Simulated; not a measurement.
**BAs: response to strain**

Aim: deform BAs (equal xx and yy strain of +1 %) and compute stress, forces and field gradients with LAPW, PAW and all-electron datasets made for the crystal.

Method: DFT LDA, scalar-relativistic.

### 1 The structure to begin with

It takes space group F-43m (No. 216, cubic). Conventional cell: a = 4.777 Å, b = 4.777 Å, c = 4.777 Å, α = 90.00°, β = 90.00°, γ = 90.00°. B (site symmetry -43m) is surrounded by 4 As at 2.07 Å. As (site symmetry -43m) has 4 B at 2.07 Å as nearest neighbours.

Coordinates:

```xyz
2
Lattice="0.0000 2.3885 2.3885 2.3885 0.0000 2.3885 2.3885 2.3885 0.0000" Properties=species:S:1:pos:R:3 pbc="T T T"
B     0.0000    0.0000    0.0000
As    3.5827    3.5827    3.5827
```

Atoms are numbered in the order of the input: B1, As2.

### 2 The deformed structure

Space group F-43m before, I-4m2 after.

### 3 LAPW, all electrons

Input file input.yaml:

```yaml
crystal:
  lattice:
    - [0.0, 2.412385, 2.3885]
    - [2.412385, 0.0, 2.3885]
    - [2.412385, 2.412385, 0.0]
  atoms:
    - { symbol: B, position: [0.0, 0.0, 0.0] }
    - { symbol: As, position: [0.75, 0.75, 0.75] }
kpoints:
  mp_grid: { grid: [13, 13, 13] }
  band_path:
    path:
      - [0.0, 0.0, 0.0]
      - [0.0, 0.5, 0.5]
      - [0.25, 0.75, 0.5]
      - [0.0, 0.5, 0.0]
      - [0.0, 0.0, 0.0]
      - [0.5, 0.5, 0.0]
      - [0.3775125, 0.6224875, 0.0]
      - [-0.3775125, 0.3775125, 0.0]
      - [0.0, 0.0, 0.0]
    npoints: 5
scf:
  occupations: { method: fermi_dirac, width: 0.05 }
hamiltonian:
  xc: lda
  pseudopotentials: { kind: all_electron, lapw: { basis_error: 0.0005 } }
output:
  forces: true
  stress: true
  eigenvalues: true
```

Started as:

```
$ dft run input.yaml --threads 1 --pin off --max-ram 3072MiB --backend cpu --events-out ev --progress --plain --runs-dir out
```

Output:

```text
LAPW: plane waves up to 9.447 Å⁻¹, error target 5.0e-4 eV per atom; small_component_spin mean_spin; B in spheres of 0.864 Å, 5 of its electrons in bands, Dirac shells []; As in spheres of 1.218 Å, 23 of its electrons in bands, Dirac shells []
Engine: dft
Pseudopotentials: kind: all_electron
Pseudopotential: B, LAPW, valence charge 5, Koelling and Harmon's equation, gaussian nucleus
Pseudopotential: As, LAPW, valence charge 23, Koelling and Harmon's equation, gaussian nucleus
Functional definition: SPW92
  exchange = slater_x
  correlation = pw_c
Crystal: 2 atoms, lattice volume = 27.800 Å³
Basis set: ecut = 340.0226518725068 eV, 403 PW (Γ), exchange–correlation at level 2
Bands: 18, of which v1, the nominal top of the filled ones, is band 14 counted from 1 (13 counted from 0)
Symmetry: 8 space group operations
Space group: I-4m2 (ITA 119), of the structure as read, at distance tolerance 3.0e-5 Å
k-points: 196 of 2197 (time reversal used)
Non-local potential: B, projectors of the file, none
Non-local potential: As, projectors of the file, none
Initial density: superposition of atomic densities (chi_scale 0.1, normalization cell, long waves kept (reshape's long-wave potential 0.00 eV rms))
Initial wavefunctions: plane waves of lowest kinetic energy (no species holds an atomic orbital)
Functional: x = slater, c = lda
iter 1 solved again at ethr=6.35e-3 eV; its pass at ethr=1.00e-1 eV (dr2=1.78e0 eV) is discarded
SCF iter   1: F=—  HF=-62112.379132 eV  |F-HF|=—  |Δ(HF+E_count)|=         —  Δρ=6.94e-2  dr2=1.78e0  ethr=6.35e-3  ⟨swp⟩=2.0  Hψ=23478  notcnv=0
preconditioner: auto → none  [insulator: Δε(μ)=1.612 eV  Ē_g=12.239 eV  σ=0.050 eV  W_gap=1.00  n_scr=14 (ndim 8)  ℏωp=19.9 eV  f_vac=0.000  D(μ)=0.00/eV (n_scr^D=0)  ε∞_Penn≈3.6]
iter 2 solved again at ethr=5.51e-4 eV; its pass at ethr=6.35e-3 eV (dr2=1.54e-1 eV) is discarded
SCF iter   2: F=—  HF=-62111.777568 eV  |F-HF|=—  |Δ(HF+E_count)|=   6.02e-1  Δρ=2.37e-2  dr2=1.54e-1  ethr=5.51e-4  ⟨swp⟩=2.0  Hψ=18394  notcnv=0
SCF iter   3: F=—  HF=-62111.725018 eV  |F-HF|=—  |Δ(HF+E_count)|=   5.25e-2  Δρ=9.70e-3  dr2=2.11e-2  ethr=5.51e-4  ⟨swp⟩=2.0  Hψ=10001  notcnv=0
SCF iter   4: F=—  HF=-62111.719135 eV  |F-HF|=—  |Δ(HF+E_count)|=         —  Δρ=2.45e-3  dr2=1.32e-3  ethr=7.53e-5  ⟨swp⟩=2.0  Hψ=9614  notcnv=0
the basis was enlarged: its passes take 161.3 KiB over the memory plan, 1 of 1 planned eigensolver slots
SCF iter   5: F=—  HF=-62111.718276 eV  |F-HF|=—  |Δ(HF+E_count)|=   8.59e-4  Δρ=4.84e-4  dr2=3.17e-5  ethr=4.72e-6  ⟨swp⟩=2.5  Hψ=9346  notcnv=0
SCF iter   6: F=—  HF=-62111.718275 eV  |F-HF|=—  |Δ(HF+E_count)|=   5.81e-7  Δρ=6.36e-5  dr2=7.37e-7  ethr=1.13e-7  ⟨swp⟩=2.0  Hψ=9212  notcnv=0
SCF iter   7: F=-62111.718275 eV  HF=-62111.718275 eV  |F-HF|=4.95e-10  |Δ(HF+E_count)|=   8.23e-8  Δρ=2.80e-6  dr2=1.15e-9  ethr=2.63e-9  ⟨swp⟩=2.0  Hψ=9212  notcnv=0
SCF 1 converged in 7 iterations: F = -62111.718275 eV  dr2 = 1.15e-9
NSCF: frozen V_eff on 41 k-points
SCF converged after 7 iterations
Free energy (F): -62111.718275 eV
Harris-Foulkes:  -62111.718275 eV  (|F-HF|=4.95e-10)
Internal energy: -62111.718275 eV  (E = F + TS)
E sigma→0 (E₀):  -62111.718275 eV
Entropy (-TS):   -0.000000 eV (-0.000 meV/atom)
Fermi energy:    11.671926 eV
--- Per-component energies (eV) ---
  E_band       = -1580.637425
  E_kinetic    = 63451.207551
  E_xc         = -2302.711577
  E_electrostatic = -123260.214249  (all electrons and nuclei)
  E_smearing   = -0.000000  (= −TS)
  E_closure    = 0.000000  (closes the sum)
  E_atoms      = -62098.797274  (free atoms, spherical and without spin; not in F)
  Σ components = -62111.718275   (vs F -62111.718275, Δ=0.00e0)
  Basis errors (estimates in eV, not in F): energy 2.7e-4 per atom: plane waves 2.6e-4 (1.5e-4 summed), levels above the bands 8.0e-79, relativity 3.3e-9, radial functions 1.1e-5, core shells 1.3e-10; eigenvalues (radial functions only) 1.2e-6; not estimated: angular momenta, meshes, grids; target (lapw.basis_error) 5.0e-4; muffin-tin radii B 0.864 Å, As 1.218 Å
--- Forces (eV/Å), atoms counted from 1 ---
  atom   1  B      0.00000000     0.00000000     0.00000000
  atom   2  As    -0.00000000     0.00000000    -0.00000000
  max |Σ_I F_I| component: 5.55e-17 eV/Å
--- Stress (GPa, compression-positive) ---
       -7.087197      -0.000000      -0.000000
       -0.000000      -7.087197      -0.000000
       -0.000000      -0.000000      -5.079329
  P = ⅓ Tr σ = -6.4179 GPa (-64.179 kbar)
--- Band table (eV; the first three rows and the last of 196) ---
  k-point 0: bands = ["-173.2386", "-160.5562", "-117.1567", "-117.1555", "-117.1555", "-24.7388", "-24.7388", "-24.7377", "-24.7169", "-24.7163", "-4.0895", "11.0894", "11.0894", "11.1833", "14.3086", "14.3722", "14.3722", "15.5174"]
  k-point 1: bands = ["-173.2386", "-160.5562", "-117.1567", "-117.1555", "-117.1555", "-24.7386", "-24.7384", "-24.7374", "-24.7169", "-24.7163", "-3.9944", "10.2208", "10.9038", "10.9710", "14.4405", "14.5839", "14.6128", "16.0947"]
  k-point 2: bands = ["-173.2386", "-160.5562", "-117.1568", "-117.1555", "-117.1555", "-24.7380", "-24.7373", "-24.7364", "-24.7169", "-24.7161", "-3.7120", "8.5091", "10.4929", "10.5675", "14.3233", "15.1144", "15.1376", "17.3315"]
  k-point 195: bands = ["-173.2386", "-160.5562", "-117.1568", "-117.1555", "-117.1555", "-24.7421", "-24.7244", "-24.7242", "-24.7224", "-24.7107", "-0.0158", "2.9116", "6.7194", "7.1302", "12.5030", "13.0020", "21.9364", "21.9547"]
```

It took 24 s on 1 thread of Intel Xeon 6975P-C (Granite Rapids), shared host; peak memory 0.53 GiB.

Result: pressure -6.42 GPa; gap 1.00 eV, indirect from Γ to Γ–M.

### 4 PAW with frozen cores

Input file input.yaml:

```yaml
crystal:
  lattice:
    - [0.0, 2.412385, 2.3885]
    - [2.412385, 0.0, 2.3885]
    - [2.412385, 2.412385, 0.0]
  atoms:
    - { symbol: B, position: [0.0, 0.0, 0.0] }
    - { symbol: As, position: [0.75, 0.75, 0.75] }
kpoints:
  mp_grid: { grid: [13, 13, 13] }
scf:
  occupations: { method: fermi_dirac, width: 0.05 }
hamiltonian:
  xc: lda
  pseudopotentials: { kind: paw }
output:
  forces: true
  stress: true
  eigenvalues: true
  efg: { contact_densities: true }
  write_density: true
  write_potential: true
  elf: true
  volumetric_format: npy
```

Started as:

```
$ dft run input.yaml --threads 1 --pin off --max-ram 3072MiB --backend cpu --events-out ev --progress --plain --runs-dir out
```

Output:

```text
[... 1 set-up line as earlier in the session ...]
Pseudopotentials: kind: paw
Pseudopotential: B, paw, valence charge 3, recommended cutoff 420 eV (normal)
Pseudopotential: As, paw, valence charge 15, recommended cutoff 420 eV (normal)
[... 3 set-up lines as earlier in the session ...]
Crystal: 2 atoms, lattice volume = 27.800 Å³
Basis set: ecut = 420 eV, 535 PW (Γ)
Bands: 13, of which v1, the nominal top of the filled ones, is band 9 counted from 1 (8 counted from 0)
[... 2 set-up lines as earlier in the session ...]
k-points: 196 of 2197 (time reversal used)
Non-local potential: B, projectors of the file, l = 0: 2, l = 1: 2, l = 2: 1
Non-local potential: As, projectors of the file, l = 0: 2, l = 1: 2, l = 2: 3, l = 3: 1
PAW form: soft (Blöchl's): semilocal exchange-correlation on the pseudo side does not see the compensation charge
PAW frozen core: B, regenerated for the run's functional, and the local potential with it (the file was generated under x = pbe(κ = 0.804, μ = 0.2195149727645171), c = pbe(β = 0.06672455060314922))
PAW frozen core: As, regenerated for the run's functional, and the local potential with it (the file was generated under x = pbe(κ = 0.804, μ = 0.2195149727645171), c = pbe(β = 0.06672455060314922))
PAW one-centre angular grid: B, 110 points (default); XC on 64 Gauss nodes
PAW one-centre angular grid: As, 590 points (default); XC on 64 Gauss nodes
Initial density: superposition of atomic densities (neutral atoms: chi_scale 0, normalization atom), corrected by the library's trained network
Initial wavefunctions: pseudopotential atomic-orbital guess
[... 1 set-up line as earlier in the session ...]
SCF iter   1: F=—  HF=-4923.505401 eV  |F-HF|=—  |Δ(HF+E_count)|=         —  Δρ=7.06e-3  dr2=1.42e-2  ethr=1.77e-3  ⟨swp⟩=5.4  Hψ=14618  notcnv=0
preconditioner: auto → none  [insulator: Δε(μ)=0.999 eV  Ē_g=12.192 eV  σ=0.050 eV  W_gap=1.00  n_scr=8 (ndim 8)  ℏωp=19.9 eV  f_vac=0.001  D(μ)=0.00/eV (n_scr^D=0)  ε∞_Penn≈3.7]
SCF iter   2: F=—  HF=-4923.501001 eV  |F-HF|=—  |Δ(HF+E_count)|=   4.40e-3  Δρ=2.18e-3  dr2=8.39e-4  ethr=7.91e-5  ⟨swp⟩=2.0  Hψ=4979  notcnv=0
SCF iter   3: F=—  HF=-4923.500654 eV  |F-HF|=—  |Δ(HF+E_count)|=   3.46e-4  Δρ=1.06e-3  dr2=1.34e-4  ethr=4.66e-6  ⟨swp⟩=2.0  Hψ=4305  notcnv=0
SCF iter   4: F=—  HF=-4923.500630 eV  |F-HF|=—  |Δ(HF+E_count)|=   2.44e-5  Δρ=3.47e-4  dr2=1.31e-5  ethr=7.43e-7  ⟨swp⟩=1.0  Hψ=2548  notcnv=0
SCF iter   5: F=—  HF=-4923.500627 eV  |F-HF|=—  |Δ(HF+E_count)|=   2.56e-6  Δρ=4.74e-5  dr2=2.70e-7  ethr=7.29e-8  ⟨swp⟩=2.0  Hψ=4302  notcnv=0
SCF iter   6: F=-4923.500627 eV  HF=-4923.500627 eV  |F-HF|=4.56e-10  |Δ(HF+E_count)|=   1.12e-8  Δρ=3.98e-6  dr2=1.68e-9  ethr=5.56e-10  ⟨swp⟩=7.5  Hψ=13194  notcnv=0
SCF 1 converged in 6 iterations: F = -4923.500627 eV  dr2 = 1.68e-9
SCF converged after 6 iterations
Free energy (F): -4923.500627 eV
Harris-Foulkes:  -4923.500627 eV  (|F-HF|=4.56e-10)
Internal energy: -4923.500627 eV  (E = F + TS)
E sigma→0 (E₀):  -4923.500627 eV
Entropy (-TS):   -0.000000 eV (-0.000 meV/atom)
Fermi energy:    11.077336 eV
--- Per-component energies (eV) ---
  E_band       = -220.979402
  E_kinetic    = 151.732730
  E_local      = -1720.434197  (includes V_loc(G=0)·N_el)
  E_nonlocal   = -652.042343
  E_hartree    = 948.012112
  E_xc         = -110.737326
  E_vxc        = -117.477240  (∫ρ·V_xc dr)
  E_paw        = -1827.778243  (= ΣΔE_a)
  E_vpaw       = 221.217007  (= ΣTr[D̂ρ^β])
  E_aug_tail   = 0.000008  (compensation charges beyond the density's cutoff)
  E_ewald      = -1714.374432
  E_core_change = 2.121064  (= ΣΔE_core)
  E_smearing   = -0.000000  (= −TS)
  E_closure    = -0.000000  (closes the sum)
  Σ components = -4923.500627   (vs F -4923.500627, Δ=0.00e0)
--- Forces (eV/Å), atoms counted from 1 ---
  atom   1  B      0.00000000     0.00000000     0.00000000
  atom   2  As     0.00000000     0.00000000    -0.00000000
  max |Σ_I F_I| component: 3.41e-16 eV/Å
--- Stress (GPa, compression-positive) ---
       -7.090397      -0.000000      -0.000000
       -0.000000      -7.090397      -0.000000
       -0.000000      -0.000000      -5.082906
  P = ⅓ Tr σ = -6.4212 GPa (-64.212 kbar)
--- PAW observables at the nuclei: V_zz in 10²¹ V/m², potentials from the cell's mean, atoms counted from 1 ---
  atom   1  B  V_zz =    -0.008583   η = 0.0000   by run symmetry: allowed
            electrostatic potential = -326.287190 V   contact ρ = 475.580222 e/Å³
  atom   2  As V_zz =    -0.117126   η = 0.0000   by run symmetry: allowed
            electrostatic potential = -4515.912251 V   contact ρ = 234335.964001 e/Å³
--- Band table (eV; the first three rows and the last of 196) ---
  k-point 0: bands = ["-25.3497", "-25.3497", "-25.3484", "-25.3283", "-25.3276", "-4.6860", "10.4956", "10.4956", "10.5896", "13.7134", "13.7770", "13.7770", "14.9211"]
  k-point 1: bands = ["-25.3494", "-25.3492", "-25.3481", "-25.3283", "-25.3276", "-4.5908", "9.6268", "10.3100", "10.3772", "13.8451", "13.9886", "14.0176", "15.4986"]
  k-point 2: bands = ["-25.3488", "-25.3481", "-25.3472", "-25.3282", "-25.3274", "-4.3081", "7.9146", "9.8990", "9.9736", "13.7275", "14.5191", "14.5423", "16.7356"]
  k-point 195: bands = ["-25.3529", "-25.3352", "-25.3350", "-25.3338", "-25.3221", "-0.6082", "2.3158", "6.1242", "6.5351", "11.9076", "12.4064", "21.3412", "21.3595"]
```

It took 4.6 s on 1 thread of Intel Xeon 6975P-C (Granite Rapids), shared host; peak memory 0.44 GiB.

This run gives: pressure -6.42 GPa; gap on the k mesh 1.00 eV (an odd mesh misses the zone boundary); Vzz B1 -0.01 (η = 0.00), As2 -0.12 (η = 0.00) (10²¹ V/m²).

The fields are shown in the conventional cell of this run's space group, carried over from its grid by interpolation.

Density in a lattice plane of the grid's cell (edges 3.41 and 4.78 Å, at 0.000 of the third edge), which holds B and As.

Values in e/Å³, 12 rows by 8 columns:
```
 0.65  0.56  0.28  0.13  0.10  0.13  0.28  0.56
 0.46  0.33  0.16  0.07  0.04  0.07  0.16  0.33
 0.22  0.17  0.09  0.04  0.03  0.04  0.09  0.17
 0.10  0.09  0.06  0.05  0.04  0.05  0.06  0.09
 0.05  0.05  0.06  0.08  0.10  0.08  0.06  0.05
 0.04  0.06  0.11  0.21  0.27  0.21  0.11  0.06
 0.05  0.09  0.24  0.58  0.95  0.58  0.24  0.09
 0.10  0.17  0.52  3.70 11.17  3.70  0.52  0.17
 0.22  0.32  0.90 10.18 32.28 10.18  0.90  0.32
 0.46  0.54  0.84  3.81 11.18  3.81  0.84  0.54
 0.64  0.77  0.70  0.74  0.95  0.74  0.70  0.77
 0.23  0.65  0.48  0.31  0.27  0.31  0.48  0.65
```
Columns run along the first of these edges and rows up along the second, over one cell in 8 and 12 even steps from the bottom left corner. Atoms in the plane (fractional): B at (0.00, 0.00), As at (0.50, 0.25).

ELF in the same plane.

Values, 12 rows by 8 columns:
```
0.19 0.36 0.44 0.26 0.15 0.26 0.44 0.36
0.62 0.53 0.29 0.08 0.03 0.08 0.29 0.53
0.42 0.31 0.12 0.03 0.01 0.03 0.12 0.31
0.14 0.10 0.04 0.03 0.03 0.03 0.04 0.10
0.04 0.03 0.05 0.10 0.15 0.10 0.05 0.03
0.02 0.04 0.18 0.40 0.49 0.40 0.18 0.04
0.04 0.14 0.40 0.56 0.59 0.56 0.40 0.14
0.14 0.33 0.53 0.44 0.23 0.44 0.53 0.33
0.42 0.61 0.64 0.27 0.25 0.27 0.64 0.61
0.62 0.82 0.80 0.49 0.23 0.49 0.80 0.82
0.20 0.73 0.88 0.71 0.59 0.71 0.88 0.73
0.02 0.27 0.73 0.62 0.49 0.62 0.73 0.27
```
Columns run along the first of these edges and rows up along the second, over one cell in 8 and 12 even steps from the bottom left corner. Atoms in the plane (fractional): B at (0.00, 0.00), As at (0.50, 0.25).

Both are smooth fields of the valence electrons: close to the nuclei they are not physical.

Outside the cores ELF peaks at 0.90 on the B–As line, 0.9 Å from B.

[end of part 1 of 2]
